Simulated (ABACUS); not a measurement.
Runs of ABACUS 3.10.1 on TiClO. It takes space group Pmmn (No. 59, orthorhombic). The conventional cell has a = 3.380 Å, b = 3.790 Å, c = 8.030 Å, α = 90.00°, β = 90.00°, γ = 90.00°. Cl (site symmetry mm2) has 2 Ti at 2.32 Å as nearest neighbours. 

```tsv
level	potentials or basis	k mesh	cutoff (eV)	SCF threshold on the density	eigensolver	gap on the mesh (eV)	pressure (GPa)	largest force (eV/Å)
SOGGA	SG15 ONCV 1.2 PBE, DZP LCAO (the cutoffs set its grid)	8 × 7 × 4	1361	1e-07	genelpa	none	(c)	(a)
LDA	PseudoDojo NC SR 0.4.1 LDA standard, plane waves	6 × 6 × 3	1143	1e-08	dav	none	-5.4	1.93
RPBE	SG15 ONCV 1.2 PBE, DZP LCAO (the cutoffs set its grid)	8 × 7 × 4	1361	1e-07	genelpa	none	6.3	1.76
PBEsol	SG15 ONCV 1.2 PBE, DZP LCAO (the cutoffs set its grid)	8 × 7 × 4	1361	1e-07	genelpa	none	(b)	2.04
r2SCAN	SG15 ONCV 1.2 PBE, DZP LCAO (the cutoffs set its grid)	8 × 7 × 4	1361	1e-07	genelpa	none	1.0	1.94
```

Alike in all rows: task single point; no spin polarisation; cell as given; smearing fermi-dirac 0.05 eV.

Problem. Fill in the values left out.

Solution. (a) 2.08; (b) -0.2; (c) -0.9.

Caveats: the cell's inner coordinates are idealised or old, which leaves forces on the atoms; semilocal functionals often make such compounds metallic where correlation or magnetic order opens a gap, which also shifts bond lengths; the atomic orbitals were generated for these runs and aren't a published set (some runs); the potentials were made for another functional, which shifts forces and pressure (some runs); the basis of atomic orbitals isn't converged, which shifts pressures, moduli and gaps (some runs); this functional lacks dispersion, which binds the layers, so the pressure and a relaxed spacing across them are unreliable (some runs).

A gap of «none» marks a metal or a gap under the smearing width.

Runs at the PBE level aren't shown here.

Wall-clock times with 6 atoms in the input: RPBE single point, 10 s; SOGGA single point, 11 s; PBEsol single point, 11 s; r2SCAN single point, 31 s; LDA band structure, 53 s. They ran on 4 MPI ranks of AMD EPYC 9R45 (Zen 5) or Intel Xeon Platinum 8488C (Sapphire Rapids). Launch command: `OMP_NUM_THREADS=1 mpirun -np 4 abacus > log`. This isn't a like-for-like benchmark. The hosts were shared with other jobs, which can slow a run.
